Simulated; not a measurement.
# WSe2: N on a Se site, part 2 of 4

What does N on a Se site do to the electrons of WSe2 (P-6m2 host)? The defect is relaxed in a supercell and its densities are compared with the perfect crystal's.

DFT PBE, scalar-relativistic, plane waves, PAW. The steps go on from the part before.

### 3 Relaxing the defect cell

Atoms within 3.2 Å of the site are nudged at random by about 0.03 Å, and the nearest get small starting moments, so that symmetry and spin can break.

input.yaml: that of step 2 with these lines changed.

```diff
@@ -8,4 +8,4 @@
     - { symbol: W, position: [0.5, 0.25, 0.0] }
-    - { symbol: W, position: [0.75, 0.0, 0.0] }
-    - { symbol: W, position: [0.0, 0.0, 0.0] }
+    - { symbol: W, position: [0.7483226471, -0.0002736875, 0.0022606669], spin: 0.5 }
+    - { symbol: W, position: [-0.0026929215, 0.0009722843, -0.002922075], spin: 0.5 }
     - { symbol: W, position: [0.0, 0.25, 0.0] }
@@ -18,3 +18,3 @@
     - { symbol: W, position: [0.5, 0.75, 0.0] }
-    - { symbol: W, position: [0.75, 0.25, 0.0] }
+    - { symbol: W, position: [0.7501872525, 0.2499388152, -0.002753435], spin: 0.5 }
     - { symbol: W, position: [0.75, 0.5, 0.0] }
@@ -22,3 +22,3 @@
     - { symbol: W, position: [0.25, 0.75, 0.0] }
-    - { symbol: Se, position: [0.833333, 0.10828, 0.900214] }
+    - { symbol: "N", position: [0.8342591013, 0.1074867455, 0.9014761145], spin: 0.5 }
     - { symbol: Se, position: [0.333333, 0.10828, 0.900214] }
@@ -54,2 +54,4 @@
     - { symbol: Se, position: [0.583333, 0.808387, 0.099786] }
+magnetization:
+  spin_polarized: true
 basis:
@@ -67,5 +69,10 @@
   stress: false
-  eigenvalues: true
+  eigenvalues: false
   bader: false
-  write_density: true
+  write_density: false
   volumetric_format: npy
+  populations: true
+relax:
+  adjacent_minimum: "off"
+  max_steps: 30
+  f_tol: 0.05
```

Run with:

```console
$ dft run input.yaml --threads 8 --pin off --max-ram 16384MiB --backend cpu --events-out ev --progress --plain --runs-dir out
```

The log of the run:

```text
settings of this run that can trade accuracy for cost: output.eigenvalues: false. Do not mix this run's numbers with those of runs without the same settings; the input reference describes each key
Warning: RAYON_NUM_THREADS=8 ignored (pool sized by the plan → 8); use --threads N
Engine: dft, aarch64-unknown-linux-gnu
Pseudopotentials: kind: paw
Pseudopotential: W, paw, valence charge 14, recommended cutoff 420 eV (normal), W.paw
Pseudopotential: N, paw, valence charge 5, recommended cutoff 420 eV (normal), N.paw
Pseudopotential: Se, paw, valence charge 16, recommended cutoff 420 eV (normal), Se.paw
Functional definition: PBE
  parameter kappa = 0.804
  parameter beta = 0.06672455060314922
  exchange = pbe_x(kappa = kappa, mu = beta*pi^2/3)
  correlation = pbe_c(beta = beta)
Crystal: 48 atoms, lattice volume = 2541.052 Å³
Basis set: ecut = 420 eV, 49711 PW (Γ), exchange–correlation on 180×180×240 points (8 copies of the dense FFT grid, shifted against one another)
Bands: 437, of which v1, the nominal top of the filled ones, is band 363 counted from 1 (362 counted from 0)
Symmetry: 1 space group operations
Space group: P1 (ITA 1), of the structure as read, at distance tolerance 1.4e-4 Å
Magnetic group: BNS 1.1 (UNI 1), of the structure as read, at distance tolerance 1.4e-4 Å
k-points: 1
Non-local potential: W, projectors of the file, l = 0: 3, l = 1: 2, l = 2: 2, l = 3: 1
Non-local potential: N, projectors of the file, l = 0: 2, l = 1: 2, l = 2: 1
Non-local potential: Se, projectors of the file, l = 0: 2, l = 1: 2, l = 2: 3, l = 3: 1
PAW form: soft (Blöchl's): semilocal exchange-correlation on the pseudo side does not see the compensation charge
PAW one-centre angular grid: W, 590 points (default); XC on 64 Gauss nodes
PAW one-centre angular grid: N, 110 points (default); XC on 64 Gauss nodes
PAW one-centre angular grid: Se, 590 points (default); XC on 64 Gauss nodes
Initial density: superposition of atomic densities (neutral atoms: chi_scale 0, normalization atom)
Starting moments: Σ|m| = 2 μB on 4 of 48 sites
Initial wavefunctions: pseudopotential atomic-orbital guess
Functional: x = pbe(κ = 0.804, μ = 0.2195149727645171), c = pbe(β = 0.06672455060314922)
iter 1 solved again at ethr=2.39e-3 eV; its pass at ethr=3.10e-3 eV (dr2=1.73e1 eV) is discarded
SCF iter   1: F=—  HF=-336109.174190 eV  |F-HF|=—  |Δ(HF+E_count)|=         —  Δρ=1.12e-2 (↑1.09e-2 ↓1.12e-2)  dr2=1.73e1  dr2_m=1.11e-1  M=0.860 μB ∫|m|=1.446 μB  β_m=0.30  ethr=2.39e-3  ⟨swp⟩=1.5  Hψ=4486  notcnv=0
Mixer restart at iter 1: flushing history
preconditioner: auto → Resta (q_TF=auto, 2.214 Å⁻¹)  ε∞=3.0  [insulator: Δε(μ)=0.104 eV  Ē_g=8.758 eV  σ=0.050 eV  W_gap=0.86  n_scr=456 (ndim 8)  ℏωp=12.5 eV  f_vac=0.595  D(μ)=7.59/eV (n_scr^D=20)  ε∞_Penn≈3.0  vacuum switching on, ρ_ref=5.6e-3 e/Å³]
spin=Collinear: Resta preconditioning applied to the charge; magnetization (m = ρ↑ − ρ↓) channel mixes plain (no charge-response kernel on spin).
SCF iter   2: F=—  HF=-336107.128591 eV  |F-HF|=—  |Δ(HF+E_count)|=    2.05e0  Δρ=7.66e-3 (↑7.65e-3 ↓7.66e-3)  dr2=7.52e0  dr2_m=6.12e-2  M=0.881 μB ∫|m|=1.365 μB  β_m=0.58  ethr=2.39e-3  ⟨swp⟩=4.0  Hψ=1130  notcnv=0
SCF iter   3: F=—  HF=-336105.805056 eV  |F-HF|=—  |Δ(HF+E_count)|=    1.32e0  Δρ=1.95e-3 (↑1.85e-3 ↓1.95e-3)  dr2=8.28e-1  dr2_m=7.23e-3  M=0.816 μB ∫|m|=1.158 μB  β_m=0.60  ethr=1.04e-3  ⟨swp⟩=3.0  Hψ=1280  notcnv=0  defer=124
SCF iter   4: F=—  HF=-336105.830088 eV  |F-HF|=—  |Δ(HF+E_count)|=   2.50e-2  Δρ=1.48e-3 (↑1.46e-3 ↓1.48e-3)  dr2=8.72e-1  dr2_m=2.79e-3  M=0.899 μB ∫|m|=1.135 μB  β_m=0.52  ethr=1.14e-4  ⟨swp⟩=2.0  Hψ=1184  notcnv=0  defer=124
SCF iter   5: F=—  HF=-336105.778172 eV  |F-HF|=—  |Δ(HF+E_count)|=   5.19e-2  Δρ=4.32e-4 (↑4.32e-4 ↓4.19e-4)  dr2=4.04e-2  dr2_m=1.20e-3  M=0.823 μB ∫|m|=1.059 μB  β_m=0.50  ethr=1.14e-4  ⟨swp⟩=2.0  Hψ=1094  notcnv=0  defer=124
SCF iter   6: F=—  HF=-336105.782163 eV  |F-HF|=—  |Δ(HF+E_count)|=         —  Δρ=3.81e-4 (↑3.27e-4 ↓3.81e-4)  dr2=9.96e-3  dr2_m=1.83e-3  M=0.758 μB ∫|m|=0.940 μB  β_m=0.50  ethr=5.57e-6  ⟨swp⟩=2.0  Hψ=1161  notcnv=0  defer=124
SCF iter   7: F=—  HF=-336105.782668 eV  |F-HF|=—  |Δ(HF+E_count)|=   5.05e-4  Δρ=2.04e-4 (↑2.04e-4 ↓1.76e-4)  dr2=2.80e-3  dr2_m=5.61e-4  M=0.756 μB ∫|m|=0.924 μB  β_m=0.59  ethr=1.37e-6  ⟨swp⟩=2.0  Hψ=1092  notcnv=0  defer=124
SCF iter   8: F=—  HF=-336105.783495 eV  |F-HF|=—  |Δ(HF+E_count)|=   8.27e-4  Δρ=1.53e-4 (↑1.35e-4 ↓1.53e-4)  dr2=5.48e-3  dr2_m=2.13e-4  M=0.741 μB ∫|m|=0.902 μB  β_m=0.59  ethr=3.86e-7  ⟨swp⟩=2.0  Hψ=1100  notcnv=0  defer=124
SCF iter   9: F=—  HF=-336105.783353 eV  |F-HF|=—  |Δ(HF+E_count)|=   1.42e-4  Δρ=9.05e-5 (↑6.42e-5 ↓9.05e-5)  dr2=1.55e-3  dr2_m=4.88e-5  M=0.732 μB ∫|m|=0.887 μB  β_m=0.46  ethr=3.86e-7  ⟨swp⟩=2.0  Hψ=1096  notcnv=0  defer=124
SCF iter  10: F=—  HF=-336105.783247 eV  |F-HF|=—  |Δ(HF+E_count)|=   1.06e-4  Δρ=3.07e-5 (↑2.42e-5 ↓3.07e-5)  dr2=3.32e-5  dr2_m=1.34e-5  M=0.729 μB ∫|m|=0.881 μB  β_m=0.69  ethr=2.14e-7  ⟨swp⟩=2.0  Hψ=1037  notcnv=0  defer=124
SCF iter  11: F=—  HF=-336105.783275 eV  |F-HF|=—  |Δ(HF+E_count)|=   2.80e-5  Δρ=2.05e-5 (↑1.84e-5 ↓2.05e-5)  dr2=9.65e-5  dr2_m=3.29e-6  M=0.721 μB ∫|m|=0.871 μB  β_m=0.69  ethr=4.58e-9  ⟨swp⟩=3.0  Hψ=1668  notcnv=0  defer=124
SCF iter  12: F=—  HF=-336105.783270 eV  |F-HF|=—  |Δ(HF+E_count)|=   4.61e-6  Δρ=1.14e-5 (↑9.78e-6 ↓1.14e-5)  dr2=2.48e-5  dr2_m=1.21e-6  M=0.718 μB ∫|m|=0.867 μB  β_m=0.66  ethr=4.58e-9  ⟨swp⟩=1.5  Hψ=2224  notcnv=0
SCF iter  13: F=—  HF=-336105.783271 eV  |F-HF|=—  |Δ(HF+E_count)|=   1.14e-6  Δρ=7.91e-6 (↑7.91e-6 ↓5.99e-6)  dr2=1.08e-5  dr2_m=5.13e-7  M=0.715 μB ∫|m|=0.863 μB  β_m=0.58  ethr=3.43e-9  ⟨swp⟩=3.0  Hψ=1733  notcnv=0
SCF iter  14: F=-336105.783270 eV  HF=-336105.783272 eV  |F-HF|=1.79e-6  |Δ(HF+E_count)|=   4.16e-7  Δρ=4.93e-6 (↑4.93e-6 ↓3.81e-6)  dr2=2.34e-6  dr2_m=3.02e-7  M=0.712 μB ∫|m|=0.859 μB  ethr=1.50e-9  ⟨swp⟩=2.0  Hψ=1604  notcnv=0
SCF 1 converged in 14 iterations: F = -336105.783270 eV  dr2 = 2.34e-6
relax step   1: F+E_penalty+E_count = -336105.78327002 eV  Δ(F+E_penalty+E_count) = +0.000e0 eV  max|allowed force component| = 5.317e0 eV/Å  Δτ_max = 0.0000 Å  (14 SCF iters, dr2 threshold 6.25e-5 eV, accepted)
[... 19 lines left out ...]
relax step   2: F+E_penalty+E_count = -336107.32853803 eV  Δ(F+E_penalty+E_count) = -1.545e0 eV  max|allowed force component| = 4.806e0 eV/Å  Δτ_max = 0.1950 Å  (10 SCF iters, dr2 threshold 1.00e-4 eV, accepted)
[... 15 lines left out ...]
relax step   3: F+E_penalty+E_count = -336108.37645516 eV  Δ(F+E_penalty+E_count) = -1.048e0 eV  max|allowed force component| = 2.976e0 eV/Å  Δτ_max = 0.1950 Å  (10 SCF iters, dr2 threshold 1.00e-4 eV, accepted)
[... 12 lines left out ...]
relax step   4: F+E_penalty+E_count = -336108.87075367 eV  Δ(F+E_penalty+E_count) = -4.943e-1 eV  max|allowed force component| = 6.289e-1 eV/Å  Δτ_max = 0.1948 Å  (9 SCF iters, dr2 threshold 1.00e-4 eV, accepted)
[... 12 lines left out ...]
relax step   5: F+E_penalty+E_count = -336109.00894809 eV  Δ(F+E_penalty+E_count) = -1.382e-1 eV  max|allowed force component| = 2.216e-1 eV/Å  Δτ_max = 0.1863 Å  (9 SCF iters, dr2 threshold 2.47e-5 eV, accepted)
[... 11 lines left out ...]
relax step   6: F+E_penalty+E_count = -336109.01662134 eV  Δ(F+E_penalty+E_count) = -7.673e-3 eV  max|allowed force component| = 2.492e-2 eV/Å  Δτ_max = 0.0232 Å  (8 SCF iters, dr2 threshold 3.07e-6 eV, accepted)
[... 9 lines left out ...]
relax step   7: F+E_penalty+E_count = -336109.01662135 eV  Δ(F+E_penalty+E_count) = -1.659e-8 eV  max|allowed force component| = 2.493e-2 eV/Å  Δτ_max = 0.0000 Å  (5 SCF iters, accepted)
SCF converged after 5 iterations
Magnetization: 0.9761 μB (362.9881 up, 362.0119 down)
Absolute magnetization: 1.1821 μB (∫|ρ↑−ρ↓|, with the PAW one-centre terms)
Spin contamination: 0.0033 ħ² per cell (⟨S²⟩ above its minimum at these occupations)
Per-site moments (μB) at R_I (Å): [(0.045892974751943566, 1.0481934377564424), (0.010853255447076935, 1.046701457376309), (0.012444868839172495, 0.8296127769293433), (0.012430148423363294, 0.829548769130496), (0.010855661129778064, 1.0467193181324144), (0.0019054883309047093, 1.0483076429357432), (0.010854887506096618, 1.0467076667551518), (0.04591101506895676, 1.0481737595119054), (0.0019132070759727597, 1.0483129029501959), (0.0019040713842869142, 1.0483071184524444), (0.045897386480014075, 1.0481816257393306), (-0.004668028422170498, 1.0487242617862418), (0.012408322684718724, 0.8296794814211251), (0.04589395801735817, 1.0481758113434316), (0.045876553261841646, 1.0481835645514375), (0.045911606959287615, 1.0481632193285577), (0.16212319320969354, 0.829548769130496), (0.004419551744029334, 1.049520185934597), (0.0004409288312968792, 1.050180960671828), (0.004417162512073714, 1.0495097411761882), (0.00885912348312728, 1.046701457376309), (0.00886363005246854, 1.0467061658900332), (0.008858374086377144, 1.0467193181324144), (0.004415559532147028, 1.049511846931684), (0.008869397570860447, 1.0467076667551518), (0.008864616645082686, 1.0467245280874558), (0.0004403032355584071, 1.050195256190333), (0.0004408340609277127, 1.050187349652302), (0.008875664890089051, 1.0467194848991344), (-0.002038649754169058, 1.0498758960380203), (-0.002037400908622759, 1.0498732637044095), (-0.0020375909909885474, 1.0499004787205952), (0.0153956238074636, 1.0652604257585947), (0.0043452554668488705, 1.0483129029501959), (-0.000558577753668453, 1.0491996561181718), (0.004344270377567908, 1.0483071184524444), (0.001879593220602755, 1.0501483385016623), (0.0018832451835742565, 1.0501149103186616), (0.0018826246976483645, 1.050144100897329), (0.004343109602326497, 1.0483076429357432), (0.0018822854698441623, 1.0501285619021015), (0.0018831044517799414, 1.050156170644266), (-0.0005584728923760037, 1.0491876557916713), (-0.0005590049736541986, 1.0492037091525823), (0.0018838710894581226, 1.0501196705751954), (-0.0012021039709976403, 1.0481632193285577), (-0.0012019672445135994, 1.0481758113434316), (-0.0012011535345599635, 1.0481835645514375)]
Free energy (F): -336109.016621 eV
Harris-Foulkes:  -336109.016621 eV  (|F-HF|=4.44e-8)
Internal energy: -336109.014423 eV  (E = F + TS)
E sigma→0 (E₀):  -336109.015522 eV
Entropy (-TS):   -0.002198 eV (-0.046 meV/atom)
Fermi energy:    1.773937 eV
--- Per-component energies (eV) ---
  E_band       = -21108.203452
  E_kinetic    = 11008.640048
  E_local      = -498802.557547  (includes V_loc(G=0)·N_el)
  E_nonlocal   = -18397.178141
  E_hartree    = 243636.165495
  E_xc         = -7563.469976
  E_vxc        = -6943.505927  (∫ρ·V_xc dr)
  E_paw        = -196384.466922  (= ΣΔE_a)
  E_vpaw       = 4754.065447  (= ΣTr[D̂ρ^β])
  E_aug_tail   = -0.019252  (compensation charges beyond the density's cutoff)
  E_ewald      = 130393.871872
  E_smearing   = -0.002198  (= −TS)
  E_closure    = -0.000000  (closes the sum)
  Σ components = -336109.016621   (vs F -336109.016621, Δ=0.00e0)
--- Forces (eV/Å), atoms counted from 1 ---
  atom   1  W     -0.01152776    -0.00448041     0.00469727
  atom   2  W     -0.00035512    -0.00016649    -0.00123276
  atom   3  W     -0.00376889     0.00943992     0.02493457
  atom   4  W      0.00534397    -0.00725422     0.02316290
  atom   5  W      0.00029656    -0.00122187    -0.00103486
  atom   6  W     -0.00216029     0.00090885     0.00094664
  atom   7  W     -0.00040797    -0.00046049    -0.00082093
  atom   8  W     -0.00903053    -0.00642620     0.00471252
  atom   9  W      0.00235691     0.00064122     0.00103026
  atom  10  W     -0.00035298    -0.00206645     0.00088164
  atom  11  W     -0.00193001     0.01209955     0.00450762
  atom  12  W      0.00099399    -0.00261252     0.00910547
  atom  13  W     -0.00789318    -0.00577074     0.02250079
  atom  14  W      0.00909201    -0.00639709     0.00447306
  atom  15  W      0.01145592    -0.00419143     0.00461529
  atom  16  W      0.00191334     0.01118050     0.00467143
  atom  17  N      0.00470695     0.00154269    -0.02369594
  atom  18  Se     0.00222621     0.00118206    -0.00874499
  atom  19  Se     0.00258961    -0.00125687    -0.00238388
  atom  20  Se    -0.00003234    -0.00228764    -0.00868834
  atom  21  Se     0.00760570     0.00316113    -0.00233510
  atom  22  Se     0.00086513    -0.00790113    -0.00194313
  atom  23  Se    -0.00697500     0.00459473    -0.00179399
  atom  24  Se    -0.00238320     0.00106702    -0.00865122
  atom  25  Se    -0.00759638     0.00380122    -0.00239201
  atom  26  Se     0.00692799     0.00496911    -0.00253587
  atom  27  Se    -0.00014265     0.00320101    -0.00247203
  atom  28  Se    -0.00237430    -0.00124480    -0.00249733
  atom  29  Se    -0.00066889    -0.00852549    -0.00266213
  atom  30  Se     0.00483893    -0.00316707    -0.00456083
  atom  31  Se    -0.00501210    -0.00347370    -0.00452454
  atom  32  Se     0.00009887     0.00705444    -0.00465201
  atom  33  Se     0.00025943    -0.00030422    -0.01368779
  atom  34  Se     0.00270104     0.00148463     0.00504548
  atom  35  Se     0.00043787    -0.00013197     0.00241871
  atom  36  Se     0.00006750    -0.00273445     0.00518574
  atom  37  Se     0.01160951     0.00343060    -0.00495668
  atom  38  Se     0.00240614    -0.00988396    -0.00379286
  atom  39  Se    -0.00845554     0.00747015    -0.00423544
  atom  40  Se    -0.00253862     0.00127124     0.00505979
  atom  41  Se    -0.00996601     0.00326344    -0.00423196
  atom  42  Se     0.00876746     0.00865244    -0.00463023
  atom  43  Se    -0.00023708     0.00043530     0.00233341
  atom  44  Se    -0.00039017    -0.00011739     0.00238365
  atom  45  Se    -0.00276928    -0.00970410    -0.00351644
  atom  46  Se     0.00319463    -0.00172776    -0.00210272
  atom  47  Se    -0.00367854    -0.00199262    -0.00202821
  atom  48  Se    -0.00010628     0.00464704    -0.00180316
  max |Σ_I F_I| component: 5.89e-5 eV/Å
--- Relaxed structure (7 steps of the walk, 7 accepted, 0 SCFs on fresh bases) ---
  F+E_penalty+E_count = -336109.01662135 eV   max|allowed force component| = 2.493e-2 eV/Å
  atoms:
    - { symbol: W, position: [0.500557675271101, 0.0008326251087903013, -0.0022373652411589984] }
    - { symbol: W, position: [0.5003776179530195, 0.24998563489962133, -0.0008970289172046612] }
    - { symbol: W, position: [0.7559034757720555, 0.005286361373690358, 0.002778790427989059] }
    - { symbol: W, position: [-0.012034402943261134, 0.005287520407555752, 0.002770977792673623] }
    - { symbol: W, position: [-0.0002857683269206074, 0.24998575698604053, -0.0008950604735177717] }
    - { symbol: W, position: [0.00026766191740551504, 0.500347204763304, -0.0021053786662410447] }
    - { symbol: W, position: [-0.0002964326900263825, 0.7506667313407667, -0.0008960760170446141] }
    - { symbol: W, position: [0.2490165371379673, 0.0008302377592508213, -0.002236593021184406] }
    - { symbol: W, position: [0.24976437531619455, 0.2508511097843834, -0.0021047656167293666] }
    - { symbol: W, position: [0.24975714292674947, 0.500344729473054, -0.002105746115468164] }
    - { symbol: W, position: [0.500555947758927, 0.4996265301188781, -0.0022379547682865853] }
    - { symbol: W, position: [0.4999431633246201, 0.7507140090208155, -0.002909641463575619] }
    - { symbol: W, position: [0.7559273500433521, 0.23731708085096423, 0.002763842464152671] }
    - { symbol: W, position: [0.7502188323284005, 0.49962718662502553, -0.002236719559624632] }
    - { symbol: W, position: [0.7502183332522587, 0.7511708754395576, -0.0022346643503804355] }
    - { symbol: W, position: [0.2490177464586406, 0.7511697012066861, -0.0022349508949785434] }
    - { symbol: N, position: [0.8332845439871119, 0.09670374474554275, 0.9463463357837286] }
    - { symbol: Se, position: [0.3330635603401811, 0.10938897869651457, 0.8973264492757909] }
    - { symbol: Se, position: [0.33445481874483424, 0.35833151992302303, 0.8975675510370742] }
    - { symbol: Se, position: [0.33306007447898456, 0.6087863366455919, 0.8973264123645825] }
    - { symbol: Se, position: [0.5895674456569887, 0.10788400168145604, 0.8995654140902635] }
    - { symbol: Se, position: [0.5895710903032293, 0.3526634080316936, 0.8995651004177027] }
    - { symbol: Se, position: [0.8327257569588269, 0.3526701611771547, 0.899565295824562] }
    - { symbol: Se, position: [0.833663871497519, 0.6087896267815669, 0.8973272658595819] }
    - { symbol: Se, position: [0.8327107926474107, 0.8647378478178306, 0.8995701870454406] }
    - { symbol: Se, position: [0.07751168256063526, 0.10788498805334648, 0.8995624903346429] }
    - { symbol: Se, position: [0.08266852772489441, 0.3583336177709313, 0.8975686359799877] }
    - { symbol: Se, position: [0.08266285444839139, 0.6101255310250375, 0.8975678502950964] }
    - { symbol: Se, position: [0.07750987690261302, 0.8647358412335553, 0.8995660181927523] }
    - { symbol: Se, position: [0.3321316507303358, 0.8596502518440052, 0.8969434444512573] }
    - { symbol: Se, position: [0.583836263522366, 0.6079447046666807, 0.8969420177085464] }
    - { symbol: Se, position: [0.5838343803169803, 0.8596494882792151, 0.8969391589792239] }
    - { symbol: Se, position: [0.8332699487622739, 0.05452345490026099, 0.11520176920243808] }
    - { symbol: Se, position: [0.33325011375852165, 0.05887153131969661, 0.09790049599841957] }
    - { symbol: Se, position: [0.332938599406224, 0.30874839092066547, 0.0989383065674552] }
    - { symbol: Se, position: [0.3332489716825625, 0.5588249079665599, 0.09790175826638954] }
    - { symbol: Se, position: [0.58346270413563, 0.0578816174754757, 0.09949215397645822] }
    - { symbol: Se, position: [0.5834722047871901, 0.30879734278400905, 0.09948810543245225] }
    - { symbol: Se, position: [0.8327018414209891, 0.3088057561587226, 0.09948873634406899] }
    - { symbol: Se, position: [0.8332933625933079, 0.5588278607459001, 0.09790188583195429] }
    - { symbol: Se, position: [0.8327022719551874, 0.8086488396890973, 0.09949303505018278] }
    - { symbol: Se, position: [0.08363021957569522, 0.05787774872587963, 0.0994923706295756] }
    - { symbol: Se, position: [0.08342773292459801, 0.308752099393779, 0.0989382968996999] }
    - { symbol: Se, position: [0.08342231404399453, 0.5582657752843575, 0.09893726530603938] }
    - { symbol: Se, position: [0.0836179601905202, 0.8086523227618942, 0.09949409088415913] }
    - { symbol: Se, position: [0.333532385229225, 0.8087713944845987, 0.09764761892628779] }
    - { symbol: Se, position: [0.5831302483893442, 0.5591695831041463, 0.09764735389586097] }
    - { symbol: Se, position: [0.5831317542229483, 0.808774188253426, 0.0976527349689006] }
--- Löwdin populations: 48 sites ---
  site symbol       q [e]    m [muB]
     0      W     13.5964     0.0691
     1      W     13.5990     0.0153
     2      W     13.4316     0.0262
     3      W     13.4315     0.0262
     4      W     13.5990     0.0153
     5      W     13.6018     0.0016
     6      W     13.5990     0.0153
     7      W     13.5964     0.0692
     8      W     13.6018     0.0016
     9      W     13.6018     0.0016
    10      W     13.5964     0.0692
    11      W     13.6052    -0.0055
    12      W     13.4316     0.0261
    13      W     13.5964     0.0692
    14      W     13.5964     0.0691
    15      W     13.5964     0.0692
    16      N      5.5748     0.2172
    17     Se     16.0997     0.0122
    18     Se     16.0945     0.0013
    19     Se     16.0997     0.0122
    20     Se     16.1027     0.0157
    21     Se     16.1027     0.0157
    22     Se     16.1027     0.0157
    23     Se     16.0997     0.0122
    24     Se     16.1027     0.0157
    25     Se     16.1027     0.0157
    26     Se     16.0944     0.0013
    27     Se     16.0945     0.0013
    28     Se     16.1027     0.0158
    29     Se     16.0946    -0.0035
    30     Se     16.0946    -0.0035
    31     Se     16.0946    -0.0035
    32     Se     16.1327     0.0210
    33     Se     16.0909     0.0120
    34     Se     16.0968    -0.0006
    35     Se     16.0909     0.0120
    36     Se     16.1045     0.0033
    37     Se     16.1045     0.0033
    38     Se     16.1045     0.0033
    39     Se     16.0908     0.0120
    40     Se     16.1045     0.0033
    41     Se     16.1045     0.0033
    42     Se     16.0967    -0.0006
    43     Se     16.0968    -0.0006
    44     Se     16.1045     0.0033
    45     Se     16.0889    -0.0022
    46     Se     16.0889    -0.0022
    47     Se     16.0889    -0.0022
  spilling = 0.004514 (of n_electrons = 725.000000)
settings of this run that can trade accuracy for cost: output.eigenvalues: false. Do not mix this run's numbers with those of runs without the same settings; the input reference describes each key
```

It took 3.1 min on 8 threads of Arm Neoverse V2, shared host; peak memory 5.7 GiB.

```
step  energy from step 1 (eV)  largest force component (eV/Å)
   1                    0.000                           5.317
   2                   -1.545                           4.806
   3                   -2.593                           2.976
   4                   -3.087                           0.629
   5                   -3.226                           0.222
   6                   -3.233                           0.025
   7                   -3.233                           0.025
```

[end of part 2 of 4]
